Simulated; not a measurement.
# Migration of C in ZrSi2, part 3 of 3

Aim: the barrier when interstitial C hops to an equivalent place in ZrSi2, in a supercell of 24 host sites. The ends are relaxed and joined by a climbing-image nudged elastic band.

DFT PBE, scalar-relativistic, plane waves, PAW. Earlier steps stand in the parts before.

## (9) What the band shows

Images 0 and 6 are the ends. Energies count from image 0; the path length is the program's own measure over all atoms.

| image | path (Å) | energy (eV) | Si15–C25 (Å) | Si12–C25 (Å) | Si10–C25 (Å) | Si13–C25 (Å) | C25 x y z (Å) | band force (eV/Å) |
| --- | --- | --- | --- | --- | --- | --- | --- | --- |
| 0 | 0.000 | 0.0000 | 3.09 | 1.84 | 1.84 | 3.08 | -7.40 -0.72 2.76 | - |
| 1 | 0.436 | 0.3784 | 2.81 | 1.87 | 1.87 | 2.81 | -7.40 -0.48 3.00 | 0.011 |
| 2 | 0.871 | 1.2598 | 2.49 | 1.98 | 1.98 | 2.48 | -7.40 -0.24 3.33 | 0.011 |
| 3* | 1.307 | 1.7665 | 2.19 | 2.19 | 2.18 | 2.18 | -7.41 0.00 3.68 | 0.015 |
| 4 | 1.743 | 1.2593 | 1.98 | 2.49 | 2.48 | 1.98 | -7.42 0.24 4.03 | 0.011 |
| 5 | 2.179 | 0.3774 | 1.87 | 2.81 | 2.81 | 1.87 | -7.42 0.48 4.36 | 0.011 |
| 6 | 2.615 | 0.0000 | 1.84 | 3.09 | 3.08 | 1.84 | -7.42 0.72 4.60 | - |

The star marks the climbing image.

image, energy (eV) and a bar:
```
        0      0.000 
        1      0.378 ######
        2      1.260 #####################
        3      1.767 ##############################
        4      1.259 #####################
        5      0.377 ######
        6      0.000
```

The top of the band by iteration:

| iteration | highest image above image 0 (eV) | largest band force (eV/Å) |
| --- | --- | --- |
| 1 | 3.2860 | 6.019 |
| 2 | 2.0661 | 1.387 |
| 3 | 1.8027 | 0.302 |
| 4 | 1.7738 | 0.167 |
| 5 | 1.7672 | 0.057 |
| 6 | 1.7665 | 0.015 |

The band as a trajectory file:

```xyz
25
Lattice="-7.410 0.000 0.000 -1.853 -7.394 0.000 -3.705 0.000 7.358" Properties=species:S:1:pos:R:3 pbc="T T T" image=0 dE=0.0000
Zr   -5.551   -5.842    6.457
Zr   -9.257   -5.815    2.759
Zr   -9.257   -5.842    6.420
Zr   -5.555   -5.852    2.759
Zr   -7.398   -1.587    4.746
Zr   -3.703   -1.542    0.933
Zr   -3.703   -1.542    4.586
Zr   -7.398   -1.587    0.773
Si   -5.552   -0.719    6.438
Si   -1.833   -0.790    2.760
Si   -9.257   -0.719    6.438
Si   -5.565   -0.791    2.760
Si   -7.371   -6.539    4.623
Si   -3.735   -6.535    0.895
Si  -11.146   -6.535    4.623
Si   -7.371   -6.539    0.895
Si   -7.404   -3.727    6.480
Si   -3.719   -3.705    2.759
Si  -11.110   -3.727    6.397
Si   -7.389   -3.771    2.759
Si   -5.561   -3.693    4.604
Si   -1.834   -3.679    0.920
Si   -9.244   -3.679    4.599
Si   -5.561   -3.692    0.914
C    -7.404   -0.721    2.760
25
Lattice="-7.410 0.000 0.000 -1.853 -7.394 0.000 -3.705 0.000 7.358" Properties=species:S:1:pos:R:3 pbc="T T T" image=1 dE=0.3784
Zr   -5.549   -5.853    6.453
Zr   -9.272   -5.700    2.711
Zr   -9.272   -5.849    6.432
Zr   -5.557   -5.863    2.754
Zr   -7.385   -1.694    4.761
Zr   -3.706   -1.543    0.927
Zr   -3.708   -1.534    4.592
Zr   -7.390   -1.528    0.896
Si   -5.544   -0.743    6.431
Si   -1.821   -0.814    2.788
Si   -9.259   -0.759    6.431
Si   -5.573   -0.794    2.789
Si   -7.408   -6.508    4.616
Si   -3.732   -6.587    0.892
Si  -11.125   -6.532    4.613
Si   -7.388   -6.588    0.891
Si   -7.421   -3.784    6.508
Si   -3.747   -3.672    2.754
Si  -11.109   -3.694    6.420
Si   -7.368   -3.735    2.739
Si   -5.525   -3.737    4.591
Si   -1.818   -3.637    0.855
Si   -9.278   -3.689    4.609
Si   -5.566   -3.701    0.914
C    -7.405   -0.482    2.997
25
Lattice="-7.410 0.000 0.000 -1.853 -7.394 0.000 -3.705 0.000 7.358" Properties=species:S:1:pos:R:3 pbc="T T T" image=2 dE=1.2598
Zr   -5.554   -5.852    6.449
Zr   -9.286   -5.623    2.665
Zr   -9.279   -5.846    6.447
Zr   -5.557   -5.866    2.757
Zr   -7.380   -1.774    4.750
Zr   -3.705   -1.548    0.917
Zr   -3.707   -1.529    4.597
Zr   -7.390   -1.521    0.927
Si   -5.546   -0.754    6.429
Si   -1.806   -0.835    2.797
Si   -9.256   -0.767    6.432
Si   -5.583   -0.810    2.798
Si   -7.441   -6.521    4.590
Si   -3.723   -6.612    0.902
Si  -11.102   -6.547    4.588
Si   -7.405   -6.607    0.900
Si   -7.433   -3.805    6.538
Si   -3.761   -3.651    2.759
Si  -11.107   -3.688    6.427
Si   -7.359   -3.709    2.727
Si   -5.506   -3.753    4.590
Si   -1.817   -3.610    0.820
Si   -9.303   -3.696    4.623
Si   -5.568   -3.707    0.918
C    -7.403   -0.244    3.327
25
Lattice="-7.410 0.000 0.000 -1.853 -7.394 0.000 -3.705 0.000 7.358" Properties=species:S:1:pos:R:3 pbc="T T T" image=3 dE=1.7665
Zr   -5.557   -5.846    6.447
Zr   -9.295   -5.591    2.634
Zr   -9.284   -5.855    6.448
Zr   -5.558   -5.867    2.760
Zr   -7.378   -1.803    4.724
Zr   -3.706   -1.548    0.911
Zr   -3.705   -1.527    4.598
Zr   -7.390   -1.539    0.910
Si   -5.545   -0.765    6.438
Si   -1.806   -0.853    2.794
Si   -9.258   -0.775    6.441
Si   -5.582   -0.826    2.796
Si   -7.457   -6.541    4.565
Si   -3.718   -6.629    0.920
Si  -11.091   -6.568    4.562
Si   -7.416   -6.619    0.917
Si   -7.442   -3.802    6.550
Si   -3.767   -3.639    2.765
Si  -11.106   -3.688    6.433
Si   -7.358   -3.697    2.723
Si   -5.496   -3.755    4.593
Si   -1.821   -3.592    0.808
Si   -9.316   -3.697    4.635
Si   -5.568   -3.706    0.925
C    -7.410    0.000    3.679
25
Lattice="-7.410 0.000 0.000 -1.853 -7.394 0.000 -3.705 0.000 7.358" Properties=species:S:1:pos:R:3 pbc="T T T" image=4 dE=1.2593
Zr   -5.558   -5.846    6.441
Zr   -9.294   -5.620    2.608
Zr   -9.283   -5.873    6.432
Zr   -5.556   -5.865    2.762
Zr   -7.387   -1.771    4.694
Zr   -3.709   -1.542    0.909
Zr   -3.706   -1.528    4.602
Zr   -7.394   -1.548    0.911
Si   -5.540   -0.782    6.456
Si   -1.822   -0.873    2.768
Si   -9.269   -0.788    6.458
Si   -5.571   -0.847    2.771
Si   -7.456   -6.559    4.562
Si   -3.717   -6.640    0.929
Si  -11.090   -6.584    4.560
Si   -7.417   -6.627    0.927
Si   -7.446   -3.784    6.539
Si   -3.757   -3.641    2.769
Si  -11.105   -3.687    6.440
Si   -7.371   -3.698    2.736
Si   -5.502   -3.743    4.599
Si   -1.830   -3.589    0.821
Si   -9.314   -3.685    4.631
Si   -5.566   -3.706    0.931
C    -7.418    0.244    4.032
25
Lattice="-7.410 0.000 0.000 -1.853 -7.394 0.000 -3.705 0.000 7.358" Properties=species:S:1:pos:R:3 pbc="T T T" image=5 dE=0.3774
Zr   -5.557   -5.851    6.431
Zr   -9.288   -5.700    2.597
Zr   -9.283   -5.866    6.462
Zr   -5.555   -5.860    2.766
Zr   -7.401   -1.693    4.647
Zr   -3.714   -1.541    0.905
Zr   -3.706   -1.531    4.604
Zr   -7.401   -1.545    0.926
Si   -5.531   -0.808    6.466
Si   -1.855   -0.886    2.742
Si   -9.286   -0.806    6.467
Si   -5.548   -0.862    2.745
Si   -7.442   -6.580    4.571
Si   -3.719   -6.651    0.928
Si  -11.101   -6.600    4.570
Si   -7.414   -6.635    0.927
Si   -7.445   -3.757    6.503
Si   -3.738   -3.657    2.767
Si  -11.107   -3.693    6.444
Si   -7.395   -3.705    2.749
Si   -5.516   -3.722    4.604
Si   -1.842   -3.610    0.850
Si   -9.305   -3.659    4.619
Si   -5.564   -3.700    0.938
C    -7.416    0.483    4.362
25
Lattice="-7.410 0.000 0.000 -1.853 -7.394 0.000 -3.705 0.000 7.358" Properties=species:S:1:pos:R:3 pbc="T T T" image=6 dE=0.0000
Zr   -5.560   -5.852    6.426
Zr   -9.276   -5.807    2.612
Zr   -9.276   -5.807    6.586
Zr   -5.560   -5.852    2.772
Zr   -7.417   -1.579    4.599
Zr   -3.712   -1.552    0.901
Zr   -3.708   -1.542    4.599
Zr   -7.417   -1.552    0.938
Si   -5.528   -0.859    6.463
Si   -1.892   -0.855    2.734
Si   -9.302   -0.855    6.463
Si   -5.528   -0.859    2.735
Si   -7.430   -6.604    4.599
Si   -3.711   -6.675    0.920
Si  -11.109   -6.603    4.599
Si   -7.416   -6.675    0.920
Si   -7.430   -3.715    6.439
Si   -3.702   -3.702    2.754
Si  -11.112   -3.701    6.444
Si   -7.429   -3.715    2.759
Si   -5.544   -3.689    4.599
Si   -1.859   -3.667    0.879
Si   -9.285   -3.623    4.599
Si   -5.564   -3.667    0.961
C    -7.416    0.721    4.599
```

## (10) Results

The summary covers parts 1 to 3.

```
                                                                  quantity                                                                                                           value
                                                          barrier forwards                                                                                                        1.767 eV
                                                         barrier backwards                                                                                                        1.767 eV
                                              second end relative to first                                                                                                        0.000 eV
                                                             highest image                                                                                           3 of 0 to 6, climbing
                                                           band iterations                                                                                                               6
                                  neighbours of C at the start; at the top  2 Si at 1.84 Å, 2 Zr at 2.17 Å, 1 Zr at 2.30 Å; 2 Zr at 2.08 Å, 2 Si at 2.18 Å, 2 Si at 2.19 Å, 2 Zr at 3.17 Å
step 4, run with occupations.method fixed, width left out (against step 2)                                                                                      out of time, 72 SCF cycles
```

**Reading.** Along this path the system climbs 1.77 eV from the first end (68 kT at 300 K); with a typical attempt rate of 10^13 per second that is roughly 10^-17 events a second. The ends differ by 1 meV at most. The input switches the test of curvatures off, so the top was not shown to be a first-order saddle. The small cell leaves errors of about a tenth of an eV.

Timing: 4 of the runs behind this (inputs of 6 to 25 atoms; 1 unconverged or failed) lasted 2.3 to 16 min of wall time each, on 1 to 4 threads of Arm Neoverse V1 or virtual AMD Turin (Zen 5). Among them: PBE relaxation (25 atoms), 3.2 min on 4 threads; PBE cell relaxation (6 atoms), 3.2 min on one thread; PBE path search (25 atoms), 16 min on 4 threads. Launch command of the longest: `dft run input.yaml --threads 4 --pin off --max-ram 10240MiB --backend cpu --events-out ev --progress --plain --runs-dir out`. The times give a sense of scale, and aren't a controlled comparison. The machines were shared with other jobs. The program was a development build.
